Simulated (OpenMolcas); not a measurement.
# Pm³⁺ among point charges: CASSCF levels and susceptibility

How does a field of 8 point charges split the states of Pm³⁺, and what χT follows?

Program: OpenMolcas 26.06. Level of theory: state-averaged CASSCF, spin-orbit coupling by RASSI with atomic mean-field integrals. These are calculated values, not measurements, unless marked.

### Step 1. What is computed

* Species: Pm³⁺ (promethium, Z = 61, 58 electrons)
* Basis: ANO-RCC-VDZP [7s6p4d2f1g], 68 functions
* Scalar Hamiltonian: DKH2, point nucleus
* Inactive shells: 1s 2s 2p 3s 3p 3d 4s 4p 4d 5s 5p
* Active space: 4 electrons in 7 orbitals (4f)
* Some configurations of this space: 4f⁴
* Orbitals: optimised for the highest spin of each parity, averaged over all roots

Outer shells as boxes (Hund's rule):

4f4
```
4f [↑ ][↑ ][↑ ][↑ ][  ][  ][  ]
```


The work runs as a chain of OpenMolcas steps in one folder; each step below is one input file. Labels, J, g values, rates, χT and fits are worked out afterwards by a script from the matrices that RASSI stores.

### Step 2. One- and two-electron integrals

The input, a.inp:

```
&GATEWAY
Coord
1

Pm 0.0 0.0 0.0
Basis=ANO-RCC-VDZP
Group=NoSym
NoMove
AngMom=0.0 0.0 0.0
AMFI
XField
8 Angstrom 0
2.232061 0.924550 1.727430 -2.000000
-0.924550 2.232061 1.727430 -2.000000
-2.232061 -0.924550 1.727430 -2.000000
0.924550 -2.232061 1.727430 -2.000000
2.232061 -0.924550 -1.727430 -2.000000
0.924550 2.232061 -1.727430 -2.000000
-2.232061 0.924550 -1.727430 -2.000000
-0.924550 -2.232061 -1.727430 -2.000000
&SEWARD
```

Started as:

```
OMP_NUM_THREADS=1 MOLCAS_MEM=2252 MOLCAS_PROJECT=a pymolcas a.inp > a.log
```

The program printed:

```text
Basis set label: PM.ANO-RCC...7S6P4D2F1G.

      Electronic valence basis set:
      ------------------
      Associated Effective Charge  61.000000 au
      Associated Actual Charge     61.000000 au
      Nuclear Model: Point charge

      Shell  nPrim  nBasis  Cartesian Spherical Contaminant
         s      25       7        X
         p      22       6        X
         d      15       4                 X
         f      11       2                 X
         g       4       1                 X
                  Relativistic Douglas-Kroll-Hess integrals:
                    - DKH order of Hamiltonian: 2
                    - DKH order of Properties : 0
                  Atomic mean-field integrals
```

### Step 3. CASSCF: quintets, 35 roots

The input, a.inp:

```
&RASSCF
FileOrb=start.orb
Symmetry=1
Spin=5
nActEl=4 0 0
Inactive=27
Ras2=7
CIRoot=35 35 1
SDav=35
CIMx=300
Iter=120 100
PrWF=0.3
OrbListing=Nothing
MaxOrb=0
>>> COPY $Project.JobIph JOB001
```

Started as:

```
OMP_NUM_THREADS=1 MOLCAS_MEM=2252 MOLCAS_PROJECT=a pymolcas a.inp > a.log
```

start.orb holds the contracted functions of the basis, ordered by shell, or the orbitals of the step before.

The program printed:

```text
Wave function specifications:
      -----------------------------

      Number of closed shell electrons          54
      Number of electrons in active shells       4
      Max number of holes in RAS1 space          0
      Max nr of electrons in RAS3 space          0
      Number of inactive orbitals               27
      Number of active orbitals                  7
      Number of secondary orbitals              34
      Spin quantum number                      2.0
      State symmetry                             1
Orbital specifications:
      -----------------------

      Symmetry species                           1
                                                 a
      Frozen orbitals                            0
      Inactive orbitals                         27
      Active orbitals                            7
      RAS1 orbitals                              0
      RAS2 orbitals                              7
      RAS3 orbitals                              0
      Secondary orbitals                        34
      Deleted orbitals                           0
      Number of basis functions                 68
      Number of CSFs                            35
      Number of root(s) required                35
      Iter CI   SX   CI       RASSCF       Energy    max ROT     max BLB   max BLB  Level Ln srch  Step   QN
          iter iter root      energy       change     param      element    value   shift minimum  type update
 Nr of preliminary CI iterations:   1
      Total energies have been shifted. Add               -10000.00 au
        1   1    8    0   -19.23648879    0.00E+00  -9.71E-02   27  42 1 -2.85E-01*  0.20   0.00    SX    NO
        2   1    9    0   -19.35853200   -1.22E-01* -4.93E-02   21  45 1 -1.17E-01*  0.56   0.00    SX    NO
        3   1    8    0   -19.37843446   -1.99E-02* -1.63E-02   22  46 1  4.05E-02*  0.42   0.00    SX    NO
        4   1    8    0   -19.38100696   -2.57E-03* -8.28E-03   21  45 1 -1.80E-02*  0.48   0.00    SX    NO
        5   1    7    0   -19.38150134   -4.94E-04* -2.18E-03   22  46 1  7.65E-03*  0.45   0.71    QN   YES
        6   1    6    0   -19.38160523   -1.04E-04*  2.16E-04   27  39 1  7.76E-04*  0.46   1.02    QN   YES
        7   1    6    0   -19.38160600   -7.76E-07*  9.92E-05   27  39 1  2.50E-04*  0.46   1.46    LS   YES
        8   1    5    0   -19.38160609   -8.55E-08* -1.89E-05   21  45 1 -8.84E-05   0.46   1.00    QN   YES
        9   1    4    0   -19.38160610   -1.36E-08*  7.32E-06   27  31 1 -1.48E-05   0.46   1.11    QN   YES
       10   1    4    0   -19.38160610   -4.78E-10  -4.14E-06   27  31 1 -6.06E-06   0.46   1.48    QN   YES
      Convergence after 10 iterations
       11   1    4    0   -19.38160610   -8.00E-11  -4.14E-06   27  31 1 -1.16E-06   0.46   1.48    QN   YES
      Natural orbitals and occupation numbers for root  1
      sym 1:   0.838209   0.333772   0.838209   0.215278   0.720380   0.333773   0.720380
      Natural orbitals and occupation numbers for root  2
      sym 1:   0.412859   0.230976   0.964562   0.587141   0.769024   0.421760   0.613678
      Natural orbitals and occupation numbers for root  3
      sym 1:   0.964562   0.587141   0.412859   0.230976   0.613678   0.421760   0.769024
::    RASSCF root number  1 Total energy: -10019.45105225
::    RASSCF root number  2 Total energy: -10019.45098101
::    RASSCF root number  3 Total energy: -10019.45098101
::    RASSCF root number  4 Total energy: -10019.45093666
::    RASSCF root number  5 Total energy: -10019.45093666
::    RASSCF root number  6 Total energy: -10019.45080295
::    RASSCF root number  7 Total energy: -10019.45080295
::    RASSCF root number  8 Total energy: -10019.45063765
::    RASSCF root number  9 Total energy: -10019.45063765
::    RASSCF root number 10 Total energy: -10019.45061210
::    RASSCF root number 11 Total energy: -10019.45061210
::    RASSCF root number 12 Total energy: -10019.45052613
::    RASSCF root number 13 Total energy: -10019.45052603
::    RASSCF root number 14 Total energy: -10019.38179894
::    RASSCF root number 15 Total energy: -10019.38179109
::    RASSCF root number 16 Total energy: -10019.38179109
::    RASSCF root number 17 Total energy: -10019.38163468
::    RASSCF root number 18 Total energy: -10019.38163468
::    RASSCF root number 19 Total energy: -10019.38161441
::    RASSCF root number 20 Total energy: -10019.38129712
::    RASSCF root number 21 Total energy: -10019.38129712
::    RASSCF root number 22 Total energy: -10019.34254559
::    RASSCF root number 23 Total energy: -10019.34254559
::    RASSCF root number 24 Total energy: -10019.34228761
::    RASSCF root number 25 Total energy: -10019.34228761
::    RASSCF root number 26 Total energy: -10019.34188835
::    RASSCF root number 27 Total energy: -10019.34188835
::    RASSCF root number 28 Total energy: -10019.34178376
::    RASSCF root number 29 Total energy: -10019.34178371
::    RASSCF root number 30 Total energy: -10019.34171584
```

### Step 4. CASSCF: triplets, 162 roots

The input, a.inp:

```
&RASSCF
FileOrb=start.orb
Symmetry=1
Spin=3
nActEl=4 0 0
Inactive=27
Ras2=7
CIRoot=162 162 1
SDav=210
CIMx=300
Iter=120 100
PrWF=0.3
OrbListing=Nothing
MaxOrb=0
CIOnly
>>> COPY $Project.JobIph JOB002
```

The program printed:

```text
Wave function specifications:
      -----------------------------

      Number of closed shell electrons          54
      Number of electrons in active shells       4
      Max number of holes in RAS1 space          0
      Max nr of electrons in RAS3 space          0
      Number of inactive orbitals               27
      Number of active orbitals                  7
      Number of secondary orbitals              34
      Spin quantum number                      1.0
      State symmetry                             1
Orbital specifications:
      -----------------------

      Symmetry species                           1
                                                 a
      Frozen orbitals                            0
      Inactive orbitals                         27
      Active orbitals                            7
      RAS1 orbitals                              0
      RAS2 orbitals                              7
      RAS3 orbitals                              0
      Secondary orbitals                        34
      Deleted orbitals                           0
      Number of basis functions                 68
      Number of CSFs                           210
      Number of root(s) required               162
      Iter CI   SX   CI       RASSCF       Energy    max ROT     max BLB   max BLB  Level Ln srch  Step   QN
          iter iter root      energy       change     param      element    value   shift minimum  type update
 Nr of preliminary CI iterations:   1
        1   1    0    0-10019.28745867    0.00E+00   0.00E+00   33  58 1 -7.39E-03*  0.00   0.00    SX    NO
      Natural orbitals and occupation numbers for root  1
      sym 1:   0.581284   0.562941   0.581284   0.568969   0.571397   0.562941   0.571183
      Natural orbitals and occupation numbers for root  2
      sym 1:   0.581284   0.562941   0.581284   0.568969   0.571183   0.562941   0.571397
      Natural orbitals and occupation numbers for root  3
      sym 1:   0.568921   0.573696   0.568921   0.604731   0.555018   0.573696   0.555018
::    RASSCF root number  1 Total energy: -10019.36829335
::    RASSCF root number  2 Total energy: -10019.36829335
::    RASSCF root number  3 Total energy: -10019.36827523
::    RASSCF root number  4 Total energy: -10019.36827502
::    RASSCF root number  5 Total energy: -10019.36827156
::    RASSCF root number  6 Total energy: -10019.36827156
::    RASSCF root number  7 Total energy: -10019.36823897
::    RASSCF root number  8 Total energy: -10019.36823897
::    RASSCF root number  9 Total energy: -10019.36820206
::    RASSCF root number 10 Total energy: -10019.36820206
::    RASSCF root number 11 Total energy: -10019.36818258
::    RASSCF root number 12 Total energy: -10019.36818258
::    RASSCF root number 13 Total energy: -10019.36817612
::    RASSCF root number 14 Total energy: -10019.36817612
::    RASSCF root number 15 Total energy: -10019.36816698
::    RASSCF root number 16 Total energy: -10019.34559648
::    RASSCF root number 17 Total energy: -10019.34548630
::    RASSCF root number 18 Total energy: -10019.34548630
::    RASSCF root number 19 Total energy: -10019.34544341
::    RASSCF root number 20 Total energy: -10019.34544341
::    RASSCF root number 21 Total energy: -10019.34520826
::    RASSCF root number 22 Total energy: -10019.34520826
::    RASSCF root number 23 Total energy: -10019.34492270
::    RASSCF root number 24 Total energy: -10019.34492270
::    RASSCF root number 25 Total energy: -10019.34490257
::    RASSCF root number 26 Total energy: -10019.34490232
::    RASSCF root number 27 Total energy: -10019.33680341
::    RASSCF root number 28 Total energy: -10019.33670444
::    RASSCF root number 29 Total energy: -10019.33670444
::    RASSCF root number 30 Total energy: -10019.33657913
```

CIOnly: the orbitals of an earlier block are kept, and only the CI is solved.

### Step 5. CASSCF: singlets, 162 roots

The input, a.inp:

```
&RASSCF
FileOrb=start.orb
Symmetry=1
Spin=1
nActEl=4 0 0
Inactive=27
Ras2=7
CIRoot=162 162 1
SDav=196
CIMx=300
Iter=120 100
PrWF=0.3
OrbListing=Nothing
MaxOrb=0
CIOnly
>>> COPY $Project.JobIph JOB003
```

The program printed:

```text
Wave function specifications:
      -----------------------------

      Number of closed shell electrons          54
      Number of electrons in active shells       4
      Max number of holes in RAS1 space          0
      Max nr of electrons in RAS3 space          0
      Number of inactive orbitals               27
      Number of active orbitals                  7
      Number of secondary orbitals              34
      Spin quantum number                      0.0
      State symmetry                             1
Orbital specifications:
      -----------------------

      Symmetry species                           1
                                                 a
      Frozen orbitals                            0
      Inactive orbitals                         27
      Active orbitals                            7
      RAS1 orbitals                              0
      RAS2 orbitals                              7
      RAS3 orbitals                              0
      Secondary orbitals                        34
      Deleted orbitals                           0
      Number of basis functions                 68
      Number of CSFs                           196
      Number of root(s) required               162
      Iter CI   SX   CI       RASSCF       Energy    max ROT     max BLB   max BLB  Level Ln srch  Step   QN
          iter iter root      energy       change     param      element    value   shift minimum  type update
 Nr of preliminary CI iterations:   1
        1   1    0    0-10019.21766584    0.00E+00   0.00E+00   33  58 1 -1.30E-02*  0.00   0.00    SX    NO
      Natural orbitals and occupation numbers for root  1
      sym 1:   0.781802   0.504036   0.781802   0.135280   0.646522   0.504036   0.646522
      Natural orbitals and occupation numbers for root  2
      sym 1:   0.781802   0.504036   0.781802   0.135280   0.646522   0.504036   0.646522
      Natural orbitals and occupation numbers for root  3
      sym 1:   0.682410   0.685864   0.682862   0.895133   0.183933   0.685864   0.183933
::    RASSCF root number  1 Total energy: -10019.31793603
::    RASSCF root number  2 Total energy: -10019.31793603
::    RASSCF root number  3 Total energy: -10019.31778455
::    RASSCF root number  4 Total energy: -10019.31778455
::    RASSCF root number  5 Total energy: -10019.31777191
::    RASSCF root number  6 Total energy: -10019.31777174
::    RASSCF root number  7 Total energy: -10019.31777054
::    RASSCF root number  8 Total energy: -10019.31777054
::    RASSCF root number  9 Total energy: -10019.31776060
::    RASSCF root number 10 Total energy: -10019.31776060
::    RASSCF root number 11 Total energy: -10019.31775542
::    RASSCF root number 12 Total energy: -10019.31775542
::    RASSCF root number 13 Total energy: -10019.31772978
::    RASSCF root number 14 Total energy: -10019.31772978
::    RASSCF root number 15 Total energy: -10019.31770773
::    RASSCF root number 16 Total energy: -10019.31770773
::    RASSCF root number 17 Total energy: -10019.31769919
::    RASSCF root number 18 Total energy: -10019.30280490
::    RASSCF root number 19 Total energy: -10019.30280490
::    RASSCF root number 20 Total energy: -10019.30269539
::    RASSCF root number 21 Total energy: -10019.30269539
::    RASSCF root number 22 Total energy: -10019.30268009
::    RASSCF root number 23 Total energy: -10019.29169795
::    RASSCF root number 24 Total energy: -10019.29145481
::    RASSCF root number 25 Total energy: -10019.29145438
::    RASSCF root number 26 Total energy: -10019.29145108
::    RASSCF root number 27 Total energy: -10019.29145108
::    RASSCF root number 28 Total energy: -10019.29087586
::    RASSCF root number 29 Total energy: -10019.29087586
::    RASSCF root number 30 Total energy: -10019.29052491
```

CIOnly: the orbitals of an earlier block are kept, and only the CI is solved.

[end of part 1 of 2]

Time and hardware: the OpenMolcas run behind this took 78 s of wall time on one thread of Arm Neoverse V1. The host was shared with other jobs, which can slow a run.
